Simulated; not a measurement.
# SiC2N4: field gradients as cell or settings change, part 2 of 4

Aim: follow the field gradients at the nuclei of SiC2N4 through further changes. The cell is a COD entry. Its positions were relaxed in an earlier run. Planned: ions relaxed at fixed cell; functional r2SCAN at the relaxed positions; a check of lower_state_search with xc; a check of method with width with accuracy.

DFT, PBE, plane-wave PAW, default files, scalar-relativistic, as far as a step names no other. The steps go on from the part before.

## (3) Functional r2SCAN at the relaxed positions

Contents of input.yaml:

```yaml
crystal:
  lattice:
    - [6.1885, 0.0, 0.0]
    - [0.0, 6.1885, 0.0]
    - [0.0, 0.0, 6.1885]
  atoms:
    - { symbol: Si, position: [0.0, 0.0, 0.0] }
    - { symbol: Si, position: [0.5, 0.5, 0.5] }
    - { symbol: C, position: [0.75, 0.75, 0.75] }
    - { symbol: C, position: [0.75, 0.25, 0.25] }
    - { symbol: C, position: [0.25, 0.25, 0.75] }
    - { symbol: C, position: [0.25, 0.75, 0.25] }
    - { symbol: "N", position: [0.8567194649, 0.8567194649, 0.8567194649] }
    - { symbol: "N", position: [0.6432805351, 0.3567194649, 0.3567194649] }
    - { symbol: "N", position: [0.1432805351, 0.1432805351, 0.8567194649] }
    - { symbol: "N", position: [0.3567194649, 0.6432805351, 0.3567194649] }
    - { symbol: "N", position: [0.8567194649, 0.1432805351, 0.1432805351] }
    - { symbol: "N", position: [0.6432805351, 0.6432805351, 0.6432805351] }
    - { symbol: "N", position: [0.1432805351, 0.8567194649, 0.1432805351] }
    - { symbol: "N", position: [0.3567194649, 0.3567194649, 0.6432805351] }
kpoints:
  mp_grid: { grid: [5, 5, 5] }
scf:
  occupations: { method: fermi_dirac, width: 0.02 }
hamiltonian:
  xc: r2scan
  pseudopotentials: { kind: paw }
output:
  forces: true
  stress: true
  populations: true
  efg:
    quadrupole_moments_barn: { "N": 0.02044 }
    contact_densities: true
  write_density: true
  write_potential: true
  elf: true
  volumetric_format: npy
```

Command:

```sh
$ dft run input.yaml --threads 4 --pin off --max-ram 8192MiB --backend cpu --events-out ev --progress --plain --runs-dir out
```

What it wrote:

```text
Warning: RAYON_NUM_THREADS=4 ignored (pool sized by the plan → 4); use --threads N
Engine: dft, aarch64-unknown-linux-gnu
Pseudopotentials: kind: paw
Pseudopotential: Si, paw, valence charge 4, recommended cutoff 500 eV (meta_gga), Si.paw
Pseudopotential: C, paw, valence charge 4, recommended cutoff 500 eV (meta_gga), C.paw
Pseudopotential: N, paw, valence charge 5, recommended cutoff 500 eV (meta_gga), N.paw
Functional definition: r2SCAN
  parameter k0 = 0.174
  parameter k1 = 0.065
  parameter a1 = 4.9479
  exchange = r2scan_x(k0 = k0, k1 = k1, a1 = a1)
  correlation = r2scan_c
Crystal: 14 atoms, lattice volume = 237.004 Å³
Basis set: ecut = 500 eV, 6031 PW (Γ), exchange–correlation on 192×192×192 points (64 copies of the dense FFT grid, shifted against one another)
Bands: 46, of which v1, the nominal top of the filled ones, is band 32 counted from 1 (31 counted from 0)
Symmetry: 48 space group operations
Space group: Pn-3m (ITA 224), of the structure as read, at distance tolerance 6.2e-5 Å
k-points: 10 of 125
Non-local potential: Si, projectors of the file, l = 0: 2, l = 1: 2, l = 2: 2
Non-local potential: C, projectors of the file, l = 0: 2, l = 1: 2, l = 2: 1
Non-local potential: N, projectors of the file, l = 0: 2, l = 1: 2, l = 2: 1
PAW form: soft (Blöchl's): semilocal exchange-correlation on the pseudo side does not see the compensation charge
PAW frozen core: Si, regenerated for the run's functional (the file was generated under x = pbe(κ = 0.804, μ = 0.2195149727645171), c = pbe(β = 0.06672455060314922))
PAW frozen core: C, regenerated for the run's functional (the file was generated under x = pbe(κ = 0.804, μ = 0.2195149727645171), c = pbe(β = 0.06672455060314922))
PAW frozen core: N, regenerated for the run's functional (the file was generated under x = pbe(κ = 0.804, μ = 0.2195149727645171), c = pbe(β = 0.06672455060314922))
PAW one-centre angular grid: Si, 302 points (default); XC on 160 Gauss nodes
PAW one-centre angular grid: C, 302 points (default); XC on 239 of its mesh's 2573 points in the sphere
PAW one-centre angular grid: N, 302 points (default); XC on 160 Gauss nodes
Initial density: superposition of atomic densities (neutral atoms: chi_scale 0, normalization atom), corrected by the library's trained network
Initial wavefunctions: pseudopotential atomic-orbital guess
Functional: x = r2scan, c = r2scan; τ floored in thin density (d = 2e-4 eV/Å³)
SCF iter   1: F=—  HF=-5360.835596 eV  |F-HF|=—  |Δ(HF+E_count)|=         —  Δρ=9.29e-3  dr2=1.94e-1  dr2_τ=3.91e0  ethr=1.77e-3  ⟨swp⟩=8.4  Hψ=2538  notcnv=0  defer=12
preconditioner: auto → Resta (q_TF=auto, 2.193 Å⁻¹)  ε∞=2.4  [insulator: Δε(μ)=4.627 eV  Ē_g=16.227 eV  σ=0.020 eV  W_gap=1.00  n_scr=32 (ndim 8)  ℏωp=19.3 eV  f_vac=0.359  D(μ)=0.00/eV (n_scr^D=0)  ε∞_Penn≈2.4]
SCF iter   2: F=—  HF=-5361.048188 eV  |F-HF|=—  |Δ(HF+E_count)|=   2.13e-1  Δρ=3.91e-3  dr2=1.43e-2  dr2_τ=6.78e-3  ethr=3.03e-4  ⟨swp⟩=3.0  Hψ=969  notcnv=0  defer=78
SCF iter   3: F=—  HF=-5361.049864 eV  |F-HF|=—  |Δ(HF+E_count)|=   1.68e-3  Δρ=1.56e-3  dr2=2.57e-3  dr2_τ=3.78e-4  ethr=2.23e-5  ⟨swp⟩=3.0  Hψ=713  notcnv=0  defer=78
SCF iter   4: F=—  HF=-5361.050731 eV  |F-HF|=—  |Δ(HF+E_count)|=   8.66e-4  Δρ=1.82e-4  dr2=5.49e-5  dr2_τ=1.22e-5  ethr=4.01e-6  ⟨swp⟩=2.8  Hψ=742  notcnv=0  defer=78
SCF iter   5: F=—  HF=-5361.050708 eV  |F-HF|=—  |Δ(HF+E_count)|=   2.28e-5  Δρ=5.06e-5  dr2=6.17e-6  dr2_τ=3.38e-7  ethr=8.58e-8  ⟨swp⟩=2.4  Hψ=752  notcnv=0  defer=78
SCF iter   6: F=—  HF=-5361.050721 eV  |F-HF|=—  |Δ(HF+E_count)|=   1.36e-5  Δρ=1.02e-5  dr2=1.60e-7  dr2_τ=1.16e-8  ethr=9.64e-9  ⟨swp⟩=2.0  Hψ=702  notcnv=0  defer=78
SCF iter   7: F=-5361.050722 eV  HF=-5361.050722 eV  |F-HF|=7.47e-9  |Δ(HF+E_count)|=   3.27e-7  Δρ=1.01e-6  dr2=2.88e-9  dr2_τ=1.68e-10  ethr=1.56e-10  ⟨swp⟩=18.7  Hψ=4220  notcnv=0
SCF 1 converged in 7 iterations: F = -5361.050722 eV  dr2 = 2.88e-9
SCF converged after 7 iterations
Free energy (F): -5361.050722 eV
Harris-Foulkes:  -5361.050722 eV  (|F-HF|=7.47e-9)
Internal energy: -5361.050722 eV  (E = F + TS)
E sigma→0 (E₀):  -5361.050722 eV
Fermi energy:    2.722391 eV
--- Per-component energies (eV) ---
  E_band       = -544.459083
  E_kinetic    = 1577.850150
  E_local      = -4949.754070  (includes V_loc(G=0)·N_el)
  E_nonlocal   = 552.388004
  E_hartree    = 1739.072107
  E_xc         = -776.733182
  E_vxc        = -1055.829408  (∫ρ·V_xc dr)
  E_paw        = -2492.884369  (= ΣΔE_a)
  E_vpaw       = -212.343398  (= ΣTr[D̂ρ^β])
  E_aug_tail   = 0.000207  (compensation charges beyond the density's cutoff)
  E_vtau       = 65.084580  (kinetic-family band-sum trace: ∫τ·v_τ [+ j·A + Jᵃ·Aᵃ] dr)
  E_ewald      = -1010.501091
  E_core_change = -0.488478  (= ΣΔE_core)
  E_smearing   = -0.000000  (= −TS)
  E_closure    = 0.000000  (closes the sum)
  Σ components = -5361.050722   (vs F -5361.050722, Δ=0.00e0)
--- Forces (eV/Å), atoms counted from 1 ---
  atom   1  Si     0.00000000     0.00000000    -0.00000000
  atom   2  Si     0.00000000     0.00000000     0.00000000
  atom   3  C      0.00000000    -0.00000000     0.00000000
  atom   4  C      0.00000000    -0.00000000    -0.00000000
  atom   5  C      0.00000000    -0.00000000     0.00000000
  atom   6  C      0.00000000    -0.00000000     0.00000000
  atom   7  N     -0.28317990    -0.28317990    -0.28317990
  atom   8  N      0.28317990    -0.28317990    -0.28317990
  atom   9  N      0.28317990     0.28317990    -0.28317990
  atom  10  N     -0.28317990     0.28317990    -0.28317990
  atom  11  N     -0.28317990     0.28317990     0.28317990
  atom  12  N      0.28317990     0.28317990     0.28317990
  atom  13  N      0.28317990    -0.28317990     0.28317990
  atom  14  N     -0.28317990    -0.28317990     0.28317990
  max |Σ_I F_I| component: 2.78e-16 eV/Å
--- Stress (GPa, compression-positive) ---
       35.101642       0.000000       0.000000
        0.000000      35.101642       0.000000
       -0.000000       0.000000      35.101642
  P = ⅓ Tr σ = 35.1016 GPa (351.016 kbar)
--- PAW observables at the nuclei: V_zz in 10²¹ V/m², potentials from the cell's mean, atoms counted from 1 ---
  atom   1  Si V_zz =    -0.000000   η = 0.0000   by run symmetry: forbidden
            electrostatic potential = -1353.311295 V   contact ρ = 12781.586534 e/Å³
  atom   2  Si V_zz =    -0.000000   η = 0.0000   by run symmetry: forbidden
            electrostatic potential = -1353.311295 V   contact ρ = 12781.586534 e/Å³
  atom   3  C  V_zz =    -3.900071   η = 0.0000   by run symmetry: allowed
            electrostatic potential = -406.872754 V   contact ρ = 867.524014 e/Å³
  atom   4  C  V_zz =    -3.900071   η = 0.0000   by run symmetry: allowed
            electrostatic potential = -406.872754 V   contact ρ = 867.524014 e/Å³
  atom   5  C  V_zz =    -3.900071   η = 0.0000   by run symmetry: allowed
            electrostatic potential = -406.872754 V   contact ρ = 867.524014 e/Å³
  atom   6  C  V_zz =    -3.900071   η = 0.0000   by run symmetry: allowed
            electrostatic potential = -406.872754 V   contact ρ = 867.524014 e/Å³
  atom   7  N  V_zz =    +2.269327   η = 0.0000   by run symmetry: allowed   C_q = +1.1216 MHz
            electrostatic potential = -508.325776 V   contact ρ = 1409.121571 e/Å³
  atom   8  N  V_zz =    +2.269327   η = 0.0000   by run symmetry: allowed   C_q = +1.1216 MHz
            electrostatic potential = -508.325776 V   contact ρ = 1409.121571 e/Å³
  atom   9  N  V_zz =    +2.269327   η = 0.0000   by run symmetry: allowed   C_q = +1.1216 MHz
            electrostatic potential = -508.325776 V   contact ρ = 1409.121571 e/Å³
  atom  10  N  V_zz =    +2.269327   η = 0.0000   by run symmetry: allowed   C_q = +1.1216 MHz
            electrostatic potential = -508.325776 V   contact ρ = 1409.121571 e/Å³
  atom  11  N  V_zz =    +2.269327   η = 0.0000   by run symmetry: allowed   C_q = +1.1216 MHz
            electrostatic potential = -508.325776 V   contact ρ = 1409.121571 e/Å³
  atom  12  N  V_zz =    +2.269327   η = 0.0000   by run symmetry: allowed   C_q = +1.1216 MHz
            electrostatic potential = -508.325776 V   contact ρ = 1409.121571 e/Å³
  atom  13  N  V_zz =    +2.269327   η = 0.0000   by run symmetry: allowed   C_q = +1.1216 MHz
            electrostatic potential = -508.325776 V   contact ρ = 1409.121571 e/Å³
  atom  14  N  V_zz =    +2.269327   η = 0.0000   by run symmetry: allowed   C_q = +1.1216 MHz
            electrostatic potential = -508.325776 V   contact ρ = 1409.121571 e/Å³
--- Band table (eV; the first three rows and the last of 10) ---
  k-point 0: bands = ["-20.0542", "-19.4382", "-19.4382", "-19.4382", "-18.5408", "-17.4744", "-17.4744", "-17.4744", "-12.5454", "-11.2395", "-8.7350", "-8.7350", "-8.7350", "-7.9267", "-7.9267", "-7.9267", "-5.6378", "-5.6378", "-5.0800", "-5.0800", "-5.0800", "-4.6943", "-4.6943", "-4.6943", "-1.9057", "-1.9057", "-1.9057", "-1.8153", "-1.8153", "0.3824", "0.3824", "0.3824", "5.0186", "5.8183", "5.8183", "5.8183", "6.7132", "6.7132", "8.7904", "8.7904", "8.7904", "9.3503", "9.3503", "9.6018", "9.6018", "9.6018"]
  k-point 1: bands = ["-20.0152", "-19.5396", "-19.4381", "-19.4381", "-18.4027", "-17.5641", "-17.4744", "-17.4744", "-12.4324", "-11.3893", "-8.7529", "-8.7529", "-8.6236", "-7.9821", "-7.8979", "-7.8979", "-5.5946", "-5.5710", "-5.1441", "-5.0810", "-5.0810", "-4.8231", "-4.7466", "-4.7466", "-1.8840", "-1.8090", "-1.7390", "-1.7390", "-1.5943", "0.1550", "0.1958", "0.1958", "5.2225", "5.8842", "6.0539", "6.0539", "6.5756", "7.0008", "7.9331", "8.8213", "8.8213", "9.3041", "9.3705", "9.3705", "9.4310", "9.7964"]
  k-point 2: bands = ["-19.9026", "-19.7309", "-19.4378", "-19.4378", "-18.1099", "-17.8005", "-17.4746", "-17.4746", "-12.1326", "-11.7416", "-8.7798", "-8.7798", "-8.3804", "-8.1421", "-7.8530", "-7.8530", "-5.4718", "-5.3807", "-5.3002", "-5.1032", "-5.0822", "-5.0822", "-4.8271", "-4.8271", "-1.8389", "-1.8092", "-1.3969", "-1.3969", "-1.0528", "-0.4004", "-0.1767", "-0.1767", "5.7680", "6.1251", "6.2531", "6.5278", "6.5278", "6.8501", "7.7182", "8.5178", "8.5178", "8.5803", "9.3401", "9.3401", "9.6738", "10.0692"]
  k-point 9: bands = ["-20.0018", "-19.5223", "-19.4461", "-19.4461", "-18.4441", "-17.5389", "-17.4739", "-17.4739", "-12.4594", "-11.3519", "-8.7405", "-8.7405", "-8.6656", "-7.9677", "-7.9413", "-7.9413", "-5.3827", "-5.3827", "-5.3081", "-5.2891", "-5.2891", "-4.7106", "-4.7106", "-4.6270", "-1.8200", "-1.8200", "-1.7749", "-1.6057", "-1.6057", "0.1214", "0.1214", "0.3501", "5.6312", "5.8516", "5.8516", "6.8510", "6.8510", "7.1170", "7.6697", "7.6697", "8.3491", "8.5478", "8.5478", "9.2532", "9.2532", "9.4646"]
--- Löwdin populations: 14 sites ---
  site symbol       q [e]
     0     Si      2.2607
     1     Si      2.2607
     2      C      3.4958
     3      C      3.4958
     4      C      3.4958
     5      C      3.4958
     6      N      5.5568
     7      N      5.5568
     8      N      5.5568
     9      N      5.5568
    10      N      5.5568
    11      N      5.5568
    12      N      5.5568
    13      N      5.5568
  spilling = 0.016267 (of n_electrons = 64.000000)
```

Wall time 8.8 s (4 threads of Arm Neoverse V1, shared host); peak memory 1.1 GiB.

State: gap on the mesh 4.64 eV, largest force 0.490 eV/Å, pressure 35.1 GPa.

What changed since step 2 (V_zz in 10²¹ V/m²):

| site | atoms | V_zz, PBE relaxed | V_zz, r2SCAN | η, PBE relaxed | η, r2SCAN |
| --- | --- | --- | --- | --- | --- |
| Si | 1, 2 | 0.00 | 0.00 | – | – |
| C | 3, 4, 5, … | -3.39 | -3.90 | 0.00 | 0.00 |
| N | 7, 8, 9, … | 2.20 | 2.27 | 0.00 | 0.00 |

The sizes of the gradients above 0.15 moved by 15 % at C (-3.39 to -3.90). The cutoff follows the datasets, from 420 to 500 eV.

Density in a lattice plane of the grid's cell (edges 6.19 and 6.19 Å, at 0.143 of the third edge), which holds N.

Ten even steps from '0' (0.00 e/Å³) to '9' (3.79 e/Å³):
```
124542100000000000000000
137986210000000000000000
148998410000000000000000
125887421000000000000000
012344311000000000000000
000111110000000000000000
000000000000000000000000
000000000000000000000000
000000000000000000000000
000000000000000000000000
000000000000000000000000
000000000000000000000000
000000000000000000000000
000000000000000001111100
000000000000000011344321
100000000000000012478852
100000000000000001489984
100000000000000001268973
100000000000000000124542
011110000000000000001111
```
Columns run along the first of these edges and rows up along the second, over one cell in 24 and 20 even steps from the bottom left corner. Atoms in the plane (fractional): N at (0.14, 0.86), N at (0.86, 0.14).

ELF in the same plane.

Ten even steps from ' ' (0.00) to '@' (0.87):
```
++%%@@@@@@@@%%**==::              ..--======::::
%%@@%%++++##%%##++::                        ..==
@@@@##....**@@%%**--..                      ..++
%%@@%%++**%%@@%%**--::                      ..++
##%%%%%%@@@@%%##++==::....                  ..--
==**####%%##****++==--::..                    ::
::--====++++++++====--::..                      
  ......::::----====--::..                      
          ....::----::..                        
            ........          ........          
                          ..::----::....        
                        ..::--====----::::......
::                      ..::--====++++++++====--
==::                    ..::--==++****##%%####**
##--..                  ....::==++##%%@@@@%%%%%%
%%++..                      ::--**%%@@%%**++%%@@
@@++..                      ..--**%%@@**....##@@
%%==..                        ::++##%%##++++%%@@
++::::======--..              ::==**%%@@@@@@@@%%
..==%%@@@@%%##++::..          ..::++##%%@@@@%%==
```
Columns run along the first of these edges and rows up along the second, over one cell in 24 and 20 even steps from the bottom left corner. Atoms in the plane (fractional): N at (0.14, 0.86), N at (0.86, 0.14).

Both are smooth fields of the valence electrons: close to the nuclei they are not physical.

Maxima of ELF outside the ion cores: 0.91 on the N–Si line, 0.7 Å from N; 0.86 between the atoms, 0.6 Å from C; 0.85 beside C, off the lines to its neighbours, 0.6 Å from C.

(Part 2 of 4 ends here.)
